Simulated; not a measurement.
**ZrH₂ (septet): correlated methods under varied settings**

Aim: run ZrH₂ (septet) at one geometry under a spread of methods and options, and see what each costs and gives.

Method: the settings change from run to run; program: unnamed code, Gaussian basis.

21 further runs of the same task are left out: 6 for a known fault of the program, 7 that didn't finish, 8 set aside as unsound or not needed.

### Step 1. The geometry

The geometry is a PBE0/def2-TZVP stationary point (not a proven minimum) of the parent state, kept for this charge and spin. No spin-orbit coupling is included. Elements past krypton take def2 core potentials.

3 atoms, charge 0, spin multiplicity 7.

Atoms are counted from 1 here; the program's logs count them from 0.

Bond lengths: Zr1–H2 1.969 Å, Zr1–H3 1.969 Å. Angles: H2–Zr1–H3 180.0°.

### Step 2. CCSD(T) on ROHF/def2-SVP

The input, in.yaml:

```yaml
crystal:
  periodic: [false, false, false]
  atoms:
    - {symbol: Zr, position_ang: [0.000000, 0.000000, 0.000000]}
    - {symbol: H, position_ang: [0.000000, 0.000000, -1.968800]}
    - {symbol: H, position_ang: [0.000000, 0.000000, 1.968800]}
basis:
  gaussian: {orbitals: def2-SVP}
magnetization: {spin_polarized: false, initial_magnetization: 6}
hamiltonian: {pseudopotentials: {relativity: none}}
correlation: {method: ccsd_t, electrons: valence}
accuracy: high
```

On the command line:

```bash
$ dft run in.yaml --threads 1 --pin off --events-out ev --progress --plain --max-ram 2393MiB
```

What it wrote, cut to the lines that bear on the results:

```text
Functional definition: HF
  name "HF"
  cite "Fock, Z. Phys. 61, 126 (1930) doi:10.1007/BF01340294"
  parent pbe
[...]
829 factors; integrals over basis functions are off by at most 5.4e-9 eV
[...]
mean field -1289.50642934 eV, -47.3884872195 hartree, gradient 3.8e-8 eV, S^2 12.000000; 38 other end points of the search recorded, 0 dependent functions left out
[...]
determinant -1289.50642934 eV, -47.3884872195 hartree, with singles and doubles -1294.31913009 eV, -47.5653507098 hartree
determinant -1288.66143294 eV, -47.3574341743 hartree, with singles and doubles -1293.50671376 eV, -47.5354949603 hartree
determinant -1288.62491702 eV, -47.3560922390 hartree, with singles and doubles -1293.09793996 eV, -47.5204728001 hartree
determinant -1288.47173053 eV, -47.3504627393 hartree, with singles and doubles -1292.84373919 eV, -47.5111310941 hartree
determinant -1288.41744607 eV, -47.3484678225 hartree, with singles and doubles -1292.79570189 eV, -47.5093657560 hartree
determinant -1288.40711961 eV, -47.3480883319 hartree, with singles and doubles -1292.81239858 eV, -47.5099793481 hartree
determinant -1288.36650559 eV, -47.3465957944 hartree, with singles and doubles -1292.78187262 eV, -47.5088575398 hartree
determinant -1287.91874375 eV, -47.3301408502 hartree, with singles and doubles -1292.33899991 eV, -47.4925822678 hartree
determinant -1287.90328872 eV, -47.3295728883 hartree, with singles and doubles -1292.31430147 eV, -47.4916746168 hartree
determinant -1287.81779669 eV, -47.3264311139 hartree, with singles and doubles -1292.70582382 eV, -47.5060627978 hartree
determinant -1287.58547200 eV, -47.3178933391 hartree, with singles and doubles -1292.03846852 eV, -47.4815379428 hartree
determinant -1286.87060178 eV, -47.2916223430 hartree, with singles and doubles -1291.34071487 eV, -47.4558959692 hartree
determinant -1286.79661335 eV, -47.2889033187 hartree, with singles and doubles -1291.28453933 eV, -47.4538315564 hartree
determinant -1286.22005368 eV, -47.2677151416 hartree, with singles and doubles -1290.71188695 eV, -47.4327869694 hartree
determinant -1286.19548192 eV, -47.2668121458 hartree, with singles and doubles -1290.51876700 eV, -47.4256899420 hartree
determinant -1286.16797673 eV, -47.2658013488 hartree, with singles and doubles -1290.51082323 eV, -47.4253980141 hartree
determinant -1286.12969449 eV, -47.2643945023 hartree, with singles and doubles -1290.37646596 eV, -47.4204604753 hartree
reference -1289.50642934 eV, -47.3884872195 hartree; 10, 4 occupied and 31, 37 virtual orbitals, 829 factors
second order -4.53574534 eV of doubles, -0.07445523 eV of singles
cycle   1  -4.81280845 eV  change   -1.1e-4 eV  update   1.9e-4
[...]
cycle  13  -4.81289192 eV  change   4.0e-10 eV  update   1.2e-9
perturbative correction -0.10343235 eV, -0.0038010688 hartree
Total energy: -1294.42275361 eV, -47.5691588040 hartree
```

Run time: 15 s. Hardware: 1 thread of Arm Neoverse V2, shared host.

From the report: correlation -4.9163 eV; T1 0.016; largest double amplitude 0.04.

### Step 3. NEVPT2(6,9)/def2-mTZVP

The input, in.yaml:

```yaml
crystal:
  periodic: [false, false, false]
  atoms:
    - {symbol: Zr, position_ang: [0.000000, 0.000000, 0.000000]}
    - {symbol: H, position_ang: [0.000000, 0.000000, -1.968800]}
    - {symbol: H, position_ang: [0.000000, 0.000000, 1.968800]}
basis:
  gaussian: {orbitals: def2-mTZVP}
magnetization: {spin_polarized: false, initial_magnetization: 6}
correlation: {method: sc_nevpt2, electrons: outside_noble_gas, active_space: {window: {electrons: 6, orbitals: 9}, states: [{multiplicity: 7, weights: [1, 0.5, 0.5, 1]}], root: 1}}
```

Launched as before.

What it wrote, cut to the lines that bear on the results:

```text
Functional definition: HF
  name "HF"
  cite "Fock, Z. Phys. 61, 126 (1930) doi:10.1007/BF01340294"
  parent pbe
[...]
783 factors; integrals over basis functions are off by at most 2.0e-7 eV
[...]
mean field -1289.73282572 eV, -47.3968071330 hartree, gradient 4.0e-6 eV, S^2 12.000000; 25 other end points of the search recorded, 0 dependent functions left out
reference -1289.73282572 eV, -47.3968071330 hartree; 10, 4 occupied and 29, 35 virtual orbitals, 783 factors
state -1289.70685917 eV, -47.3958528797 hartree
state -1289.67926076 eV, -47.3948386570 hartree
state -1288.99843939 eV, -47.3698189329 hartree
state -1288.89047734 eV, -47.3658514010 hartree
state -1289.70685917 eV, -47.3958528797 hartree; corrected -1290.10873479 eV, -47.4106215363 hartree
state -1289.67926076 eV, -47.3948386570 hartree; corrected -1290.09342582 eV, -47.4100589422 hartree
state -1288.99843939 eV, -47.3698189329 hartree; corrected -1289.35669946 eV, -47.3829847479 hartree
state -1288.89047734 eV, -47.3658514010 hartree; corrected -1289.30003356 eV, -47.3809023144 hartree
an earlier search ended where averaged states of different weights were degenerate, so these states were given the mean of their weights and the orbitals were optimised with it; in the result, neighbours among these states lie up to 1.1e-1 eV apart
Total energy: -1290.09342582 eV, -47.4100589422 hartree
```

Wall time 8.5 s (1 thread of Arm Neoverse V2, shared host).

From the report: 84 determinants; active occupations (of the averaged states) 1.00, 1.00, 0.99, 0.95, 0.75, 0.59, 0.44, 0.27, 0.01.

### Step 4. BCCD(T) on ROHF/def2-TZVP

The input, in.yaml:

```yaml
crystal:
  periodic: [false, false, false]
  atoms:
    - {symbol: Zr, position_ang: [0.000000, 0.000000, 0.000000]}
    - {symbol: H, position_ang: [0.000000, 0.000000, -1.968800]}
    - {symbol: H, position_ang: [0.000000, 0.000000, 1.968800]}
basis:
  gaussian: {orbitals: def2-TZVP}
magnetization: {spin_polarized: false, initial_magnetization: 6}
correlation: {method: bccd_t, electrons: outside_noble_gas}
output: {forces: true}
```

Same command.

What it wrote, cut to the lines that bear on the results:

```text
Functional definition: HF
  name "HF"
  cite "Fock, Z. Phys. 61, 126 (1930) doi:10.1007/BF01340294"
  parent pbe
[...]
466 factors; integrals over basis functions are off by at most 1.4e-3 eV
[...]
mean field -1289.88950309 eV, -47.4025649199 hartree, gradient 7.8e-7 eV, S^2 12.000000; 43 other end points of the search recorded, 0 dependent functions left out
[...]
determinant -1289.88950309 eV, -47.4025649199 hartree, with singles and doubles -1291.05078212 eV, -47.4452411371 hartree
determinant -1289.28531979 eV, -47.3803615932 hartree, with singles and doubles -1290.15835093 eV, -47.4124448958 hartree
determinant -1289.22110845 eV, -47.3780018699 hartree, with singles and doubles -1290.17586170 eV, -47.4130884047 hartree
determinant -1289.05165140 eV, -47.3717744383 hartree, with singles and doubles -1290.25670763 eV, -47.4160594382 hartree
[...]
determinant -1286.41685584 eV, -47.2749474873 hartree, with singles and doubles -1287.89741918 eV, -47.3293571865 hartree
4 core orbitals not correlated: weight in the atoms' cores, before any rotation towards them, 0.995 or more for the frozen orbitals, at most 0.004 for the correlated occupied ones
reference -1289.88950309 eV, -47.4025649199 hartree; 6, 0 occupied and 42, 48 virtual orbitals, 466 factors
second order -0.92280063 eV of doubles, -0.00000975 eV of singles
cycle   1  -1.16541661 eV  change   -6.0e-2 eV  update   1.1e-2
[...]
cycle  22  -1.17007134 eV  change    5.5e-8 eV  update   2.3e-7
perturbative correction -0.02002210 eV, -0.0007357986 hartree
[...]
Total energy: -1291.07959653 eV, -47.4463000472 hartree
Atom 0 at     0.000000     0.000000     0.000000 Å, force     0.000000    -0.000000    -0.000000 eV/Å
Atom 1 at     0.000000     0.000000    -1.968800 Å, force    -0.000000     0.000000    -1.117652 eV/Å
Atom 2 at     0.000000     0.000000     1.968800 Å, force     0.000000    -0.000000     1.117652 eV/Å
Dipole moment:     0.000000    -0.000000     0.000000 e Å
```

Wall time 13 s (1 thread of Arm Neoverse V2, shared host).

From the report: correlation -1.1901 eV; largest double amplitude 0.04.

### Step 5. The runs in one table

```tsv
level	correlated	functions	energy (eV)	time
CCSD(T) on ROHF/def2-SVP	valence	41	-1294.4228	15 s
NEVPT2(6,9)/def2-mTZVP (excited root 1 of an average)	outside noble gas	39	-1290.0934	8.5 s
BCCD(T) on ROHF/def2-TZVP	outside noble gas	52	-1291.0796	13 s
```

### Step 6. Results

| quantity | value |
| --- | --- |
| runs | 3 |
| quickest | NEVPT2(6,9)/def2-mTZVP (excited root 1 of an average), 8.5 s |
| slowest | CCSD(T) on ROHF/def2-SVP, 15 s |

**Reading.** Total energies in different bases, with other cores or another treatment of relativity can't be set against each other. The times lie within a factor of two.
